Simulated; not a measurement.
# The arsenic atom (quartet): density functionals in def2-TZVP, part 2 of 2

Gaussian basis; def2-TZVP, all electrons in the functionals, frozen cores in the correlation of double hybrids and RPA. Earlier steps stand in the parts before.

## (12) BHLYP (unrestricted)

The input, in.yaml:

```yaml
crystal:
  periodic: [false, false, false]
  atoms:
    - {symbol: As, position_ang: [0.000000, 0.000000, 0.000000]}
basis:
  gaussian: {orbitals: def2-TZVP}
magnetization: {spin_polarized: true, initial_magnetization: 3}
hamiltonian: {xc: {name: BHLYP}}
```

On the command line:

```
dft run in.yaml --threads 1 --pin off --events-out ev --progress --plain --max-ram 2393MiB
```

What it wrote:

```text
Functional definition: BHLYP
  name "BHLYP"
  cite "Becke, J. Chem. Phys. 98, 1372 (1993) doi:10.1063/1.464304"
  cite "Becke, Phys. Rev. A 38, 3098 (1988) doi:10.1103/PhysRevA.38.3098"
  cite "Lee, Yang & Parr, Phys. Rev. B 37, 785 (1988) doi:10.1103/PhysRevB.37.785"
  parameter a = 0.5
  exchange = (1 - a)*b88_x + a*exact_x
  correlation = lyp_c
318 factors; integrals over basis functions are off by at most 5.8e-5 eV
mean field evaluation 1: about -60839.1802 eV, gradient 2.7e0 eV
mean field evaluation 2: about -60839.2109 eV, gradient 6.7e-1 eV
mean field evaluation 4: about -60839.2127 eV, gradient 6.9e-1 eV
mean field evaluation 8: about -60839.2142 eV, gradient 4.0e-3 eV
mean field -60839.21422855 eV, -2235.7998845985 hartree, gradient 1.8e-5 eV, S^2 3.750338; 0 other end points of the search recorded, 0 dependent functions left out
reference -60839.21433592 eV, -2235.7998885443 hartree; 18, 15 occupied and 30, 33 virtual orbitals, 318 factors
Total energy: -60839.21433592 eV, -2235.7998885443 hartree
```

Wall time 0.36 s (1 thread of AMD EPYC 9R45, shared host).

From the report: ⟨S²⟩ of the determinant 3.750 (pure quartet: 3.75).

## (13) CAM-B3LYP (unrestricted)

Edit in.yaml of step 12 so:

```diff
@@ -7,2 +7,2 @@
 magnetization: {spin_polarized: true, initial_magnetization: 3}
-hamiltonian: {xc: {name: BHLYP}}
+hamiltonian: {xc: {name: CAM-B3LYP}}
```

Launched as before.

What it wrote, cut to the lines that bear on the results:

```text
Functional definition: CAM-B3LYP
  name "CAM-B3LYP"
  cite "Yanai, Tew & Handy, Chem. Phys. Lett. 393, 51 (2004) doi:10.1016/j.cplett.2004.06.011"
  cite "Iikura, Tsuneda, Yanai & Hirao, J. Chem. Phys. 115, 3540 (2001) doi:10.1063/1.1383587"
  cite "Becke, Phys. Rev. A 38, 3098 (1988) doi:10.1103/PhysRevA.38.3098"
  cite "Lee, Yang & Parr, Phys. Rev. B 37, 785 (1988) doi:10.1103/PhysRevB.37.785"
  cite "Vosko, Wilk & Nusair, Can. J. Phys. 58, 1200 (1980) doi:10.1139/p80-159"
[...]
  # Exact exchange under (alpha + beta erf(omega r))/r, Becke's under what is left of 1/r.
[...]
318 factors; integrals over basis functions are off by at most 5.8e-5 eV
71 factors; integrals over basis functions are off by at most 1.1e-4 eV
[...]
mean field -60842.76340101 eV, -2235.9303142809 hartree, gradient 1.4e-5 eV, S^2 3.750382; 0 other end points of the search recorded, 0 dependent functions left out
reference -60842.76347711 eV, -2235.9303170774 hartree; 18, 15 occupied and 30, 33 virtual orbitals, 318 factors
Total energy: -60842.76347711 eV, -2235.9303170774 hartree
```

It took 0.39 s on 1 thread of AMD EPYC 9R45, shared host.

From the report: ⟨S²⟩ of the determinant 3.750 (pure quartet: 3.75).

## (14) wB97X-V (unrestricted)

Edit in.yaml of step 13 so:

```diff
@@ -7,2 +7,2 @@
 magnetization: {spin_polarized: true, initial_magnetization: 3}
-hamiltonian: {xc: {name: CAM-B3LYP}}
+hamiltonian: {xc: {name: wB97X-V}}
```

The command is unchanged.

What it wrote, cut to the lines that bear on the results:

```text
Functional definition: wB97X-V
  name "wB97X-V"
  cite "Mardirossian & Head-Gordon, Phys. Chem. Chem. Phys. 16, 9904 (2014) doi:10.1039/C3CP54374A"
  cite "Becke, J. Chem. Phys. 107, 8554 (1997) doi:10.1063/1.475007"
  cite "Vydrov & Van Voorhis, J. Chem. Phys. 133, 244103 (2010) doi:10.1063/1.3521275"
[...]
      + integral(e_c_pw_opposite_spin*poly(b97_u_opposite, cos0, cos1)) + vv10(b, c)
318 factors; integrals over basis functions are off by at most 5.8e-5 eV
60 factors; integrals over basis functions are off by at most 9.4e-5 eV
[...]
mean field -60833.60315016 eV, -2235.5936812713 hartree, gradient 3.3e-5 eV, S^2 3.750423; 0 other end points of the search recorded, 0 dependent functions left out
reference -60833.60315153 eV, -2235.5936813216 hartree; 18, 15 occupied and 30, 33 virtual orbitals, 318 factors
Total energy: -60833.60315153 eV, -2235.5936813216 hartree
```

It took 0.87 s on 1 thread of AMD EPYC 9R45, shared host.

From the report: ⟨S²⟩ of the determinant 3.750 (pure quartet: 3.75).

## (15) wB97M-V (unrestricted)

Edit in.yaml of step 14 so:

```diff
@@ -7,2 +7,3 @@
 magnetization: {spin_polarized: true, initial_magnetization: 3}
-hamiltonian: {xc: {name: wB97X-V}}
+hamiltonian: {xc: {name: wB97M-V}}
+output: {orbitals: {seedname: orbitals}}
```

Launched as before.

What it wrote, cut to the lines that bear on the results:

```text
Functional definition: wB97M-V
  name "wB97M-V"
  cite "Mardirossian & Head-Gordon, J. Chem. Phys. 144, 214110 (2016) doi:10.1063/1.4952647"
  cite "Becke, J. Chem. Phys. 107, 8554 (1997) doi:10.1063/1.475007"
  cite "Vydrov & Van Voorhis, J. Chem. Phys. 133, 244103 (2010) doi:10.1063/1.3521275"
  # Of w^i u^j: cxij and so on, Table III.
[...]
  gx(w, u) = 1 - cx + cx01*u + cx10*w
  gss(w, u) = css00 + css04*u^4 + css10*w + css20*w^2 + css43*w^4*u^3
  gos(w, u) = cos00 + cos10*w + (cos20 + cos21*u)*w^2 + (cos60 + cos61*u)*w^6
[...]
      + integral(e_c_pw_mod_opposite_spin*gos(b97_w_opposite, b97_u_opposite)) + vv10(b, c)
318 factors; integrals over basis functions are off by at most 5.8e-5 eV
60 factors; integrals over basis functions are off by at most 9.4e-5 eV
[...]
mean field -60836.14511653 eV, -2235.6870968122 hartree, gradient 3.1e-5 eV, S^2 3.750478; 0 other end points of the search recorded, 0 dependent functions left out
reference -60836.14513733 eV, -2235.6870975767 hartree; 18, 15 occupied and 30, 33 virtual orbitals, 318 factors
Total energy: -60836.14513733 eV, -2235.6870975767 hartree
```

Run time: 0.99 s. Hardware: 1 thread of AMD EPYC 9R45, shared host.

From the report: ⟨S²⟩ of the determinant 3.750 (pure quartet: 3.75).

## (16) HSE06 (unrestricted)

Edit in.yaml of step 15 so:

```diff
@@ -7,3 +7,2 @@
 magnetization: {spin_polarized: true, initial_magnetization: 3}
-hamiltonian: {xc: {name: wB97M-V}}
-output: {orbitals: {seedname: orbitals}}
+hamiltonian: {xc: {name: HSE06}}
```

Launched as before.

What it wrote, cut to the lines that bear on the results:

```text
Functional definition: HSE06
  name "HSE06"
  cite "Heyd, Scuseria & Ernzerhof, J. Chem. Phys. 118, 8207 (2003) doi:10.1063/1.1564060"
  cite "Krukau, Vydrov, Izmaylov & Scuseria, J. Chem. Phys. 125, 224106 (2006) doi:10.1063/1.2404663"
  cite "Heyd & Scuseria, J. Chem. Phys. 120, 7274 (2004) doi:10.1063/1.1668634"
  cite "Ernzerhof & Perdew, J. Chem. Phys. 109, 3313 (1998) doi:10.1063/1.476928"
  cite "Perdew, Burke & Ernzerhof, Phys. Rev. Lett. 77, 3865 (1996) doi:10.1103/PhysRevLett.77.3865"
  parent pbe
[...]
  # The whole range is PBE's own exchange, as in plane waves. The composition of these papers is wPBEh.
[...]
318 factors; integrals over basis functions are off by at most 5.8e-5 eV
26 factors; integrals over basis functions are off by at most 1.8e-6 eV
[...]
mean field -60832.18053929 eV, -2235.5414012861 hartree, gradient 4.1e-6 eV, S^2 3.750454; 0 other end points of the search recorded, 0 dependent functions left out
reference -60832.18056581 eV, -2235.5414022606 hartree; 18, 15 occupied and 30, 33 virtual orbitals, 318 factors
Total energy: -60832.18056581 eV, -2235.5414022606 hartree
```

It took 0.42 s on 1 thread of AMD EPYC 9R45, shared host.

From the report: ⟨S²⟩ of the determinant 3.750 (pure quartet: 3.75).

## (17) B2PLYP (unrestricted)

Edit in.yaml of step 16 so:

```diff
@@ -7,2 +7,3 @@
 magnetization: {spin_polarized: true, initial_magnetization: 3}
-hamiltonian: {xc: {name: HSE06}}
+hamiltonian: {xc: {name: B2PLYP}}
+correlation: {electrons: outside_noble_gas}
```

Same command.

What it wrote, cut to the lines that bear on the results:

```text
Functional definition: B2PLYP
  name "B2PLYP"
  cite "Grimme, J. Chem. Phys. 124, 034108 (2006) doi:10.1063/1.2148954"
  cite "Becke, Phys. Rev. A 38, 3098 (1988) doi:10.1103/PhysRevA.38.3098"
  cite "Lee, Yang & Parr, Phys. Rev. B 37, 785 (1988) doi:10.1103/PhysRevB.37.785"
[...]
318 factors; integrals over basis functions are off by at most 5.8e-5 eV
[...]
mean field -60827.69001769 eV, -2235.3763776611 hartree, gradient 1.7e-6 eV, S^2 3.750428; 0 other end points of the search recorded, 0 dependent functions left out
14 core orbitals not correlated: weight in the atoms' cores, before any rotation towards them, 1.000 or more for the frozen orbitals, at most 0.000 for the correlated occupied ones
reference -60827.69011833 eV, -2235.3763813593 hartree; 4, 1 occupied and 30, 33 virtual orbitals, 318 factors
second order -2.38261640 eV of doubles, -0.00000000 eV of singles
Total energy: -60828.33342475 eV, -2235.4000224345 hartree
```

It took 0.36 s on 1 thread of AMD EPYC 9R45, shared host.

From the report: ⟨S²⟩ of the determinant 3.750 (pure quartet: 3.75).

## (18) PBE-QIDH (unrestricted)

Edit in.yaml of step 17 so:

```diff
@@ -7,3 +7,3 @@
 magnetization: {spin_polarized: true, initial_magnetization: 3}
-hamiltonian: {xc: {name: B2PLYP}}
+hamiltonian: {xc: {name: PBE-QIDH}}
 correlation: {electrons: outside_noble_gas}
```

Same command.

What it wrote, cut to the lines that bear on the results:

```text
Functional definition: PBE-QIDH
  name "PBE-QIDH"
  cite "Brémond, Sancho-García, Pérez-Jiménez & Adamo, J. Chem. Phys. 141, 031101 (2014) doi:10.1063/1.4890314"
  cite "Perdew, Burke & Ernzerhof, Phys. Rev. Lett. 77, 3865 (1996) doi:10.1103/PhysRevLett.77.3865"
[...]
318 factors; integrals over basis functions are off by at most 5.8e-5 eV
[...]
mean field -60821.39400987 eV, -2235.1450036413 hartree, gradient 4.4e-6 eV, S^2 3.750650; 0 other end points of the search recorded, 0 dependent functions left out
14 core orbitals not correlated: weight in the atoms' cores, before any rotation towards them, 1.000 or more for the frozen orbitals, at most 0.000 for the correlated occupied ones
reference -60821.39401802 eV, -2235.1450039407 hartree; 4, 1 occupied and 30, 33 virtual orbitals, 318 factors
second order -2.21263520 eV of doubles, -0.00000000 eV of singles
Total energy: -60822.13156309 eV, -2235.1721082220 hartree
```

Wall time 0.39 s (1 thread of AMD EPYC 9R45, shared host).

From the report: ⟨S²⟩ of the determinant 3.751 (pure quartet: 3.75).

## (19) RPA-PBE

The input, in.yaml:

```yaml
crystal:
  periodic: [false, false, false]
  atoms:
    - {symbol: As, position_ang: [0.000000, 0.000000, 0.000000]}
basis:
  gaussian: {orbitals: def2-TZVP}
magnetization: {spin_polarized: true, initial_magnetization: 3}
hamiltonian: {xc: {name: PBE}}
correlation: {method: rpa, electrons: outside_noble_gas}
```

Launched as before.

What it wrote:

```text
Functional definition: PBE
  name "PBE"
  cite "Perdew, Burke & Ernzerhof, Phys. Rev. Lett. 77, 3865 (1996) doi:10.1103/PhysRevLett.77.3865"
  parent pbe
  parameter kappa = 0.804
  parameter beta = 0.06672455060314922
  exchange = pbe_x(kappa = kappa, mu = beta*pi^2/3)
  correlation = pbe_c(beta = beta)
318 factors; integrals over basis functions are off by at most 5.8e-5 eV
mean field evaluation 1: about -60830.1373 eV, gradient 7.8e0 eV
mean field evaluation 2: about -60830.1372 eV, gradient 7.8e0 eV
mean field evaluation 4: about -60830.2418 eV, gradient 8.1e-1 eV
mean field evaluation 8: about -60830.2441 eV, gradient 5.8e-5 eV
mean field -60830.24414104 eV, -2235.4702399630 hartree, gradient 2.1e-6 eV, S^2 3.750388; 0 other end points of the search recorded, 0 dependent functions left out
14 core orbitals not correlated: weight in the atoms' cores, before any rotation towards them, 1.000 or more for the frozen orbitals, at most 0.000 for the correlated occupied ones
reference -60795.15380009 eV, -2234.1806937181 hartree; 4, 1 occupied and 30, 33 virtual orbitals, 318 factors
Total energy: -60799.20844144 eV, -2234.3296990392 hartree
```

Wall time 0.3 s (1 thread of AMD EPYC 9R45, shared host).

From the report: ⟨S²⟩ of the determinant 3.750 (pure quartet: 3.75).

## (20) Side by side

| functional | energy (eV) | ⟨S²⟩ | time |
| --- | --- | --- | --- |
| SPW92 | -60749.4411 | 3.750 | 0.15 s |
| PBE | -60830.2442 | 3.750 | 0.24 s |
| BLYP | -60840.7578 | 3.750 | 0.24 s |
| revPBE | -60834.6920 | 3.750 | 0.24 s |
| r2SCAN | -60839.2009 | 3.751 | 0.45 s |
| B97M-V | -60828.0731 | 3.751 | 0.72 s |
| PBE0 | -60832.1160 | 3.750 | 0.33 s |
| B3LYP | -60840.5436 | 3.750 | 0.33 s |
| r2SCANh | -60839.1026 | 3.751 | 0.6 s |
| r2SCAN0 | -60838.9651 | 3.751 | 0.63 s |
| BHLYP | -60839.2143 | 3.750 | 0.36 s |
| CAM-B3LYP | -60842.7635 | 3.750 | 0.39 s |
| wB97X-V | -60833.6032 | 3.750 | 0.87 s |
| wB97M-V | -60836.1451 | 3.750 | 0.99 s |
| HSE06 | -60832.1806 | 3.750 | 0.42 s |
| B2PLYP | -60828.3334 | 3.750 | 0.36 s |
| PBE-QIDH | -60822.1316 | 3.751 | 0.39 s |
| RPA-PBE | -60799.2084 | 3.750 | 0.3 s |

Orbital levels of the runs that wrote orbitals: PBE HOMO -5.87, LUMO -3.55 eV; PBE0 HOMO -7.08, LUMO -2.53 eV; wB97M-V HOMO -9.02, LUMO -0.58 eV.

## (21) Outcome

The summary covers parts 1 to 2.

```
                quantity                         value
spread of total energies                       93.3 eV
       quickest, slowest  SPW92 0.15 s, wB97M-V 0.99 s
```

In words: Total energies of different functionals can't be ranked; only differences within one functional count. These atomic energies are the zero for atomisation energies at the same level.
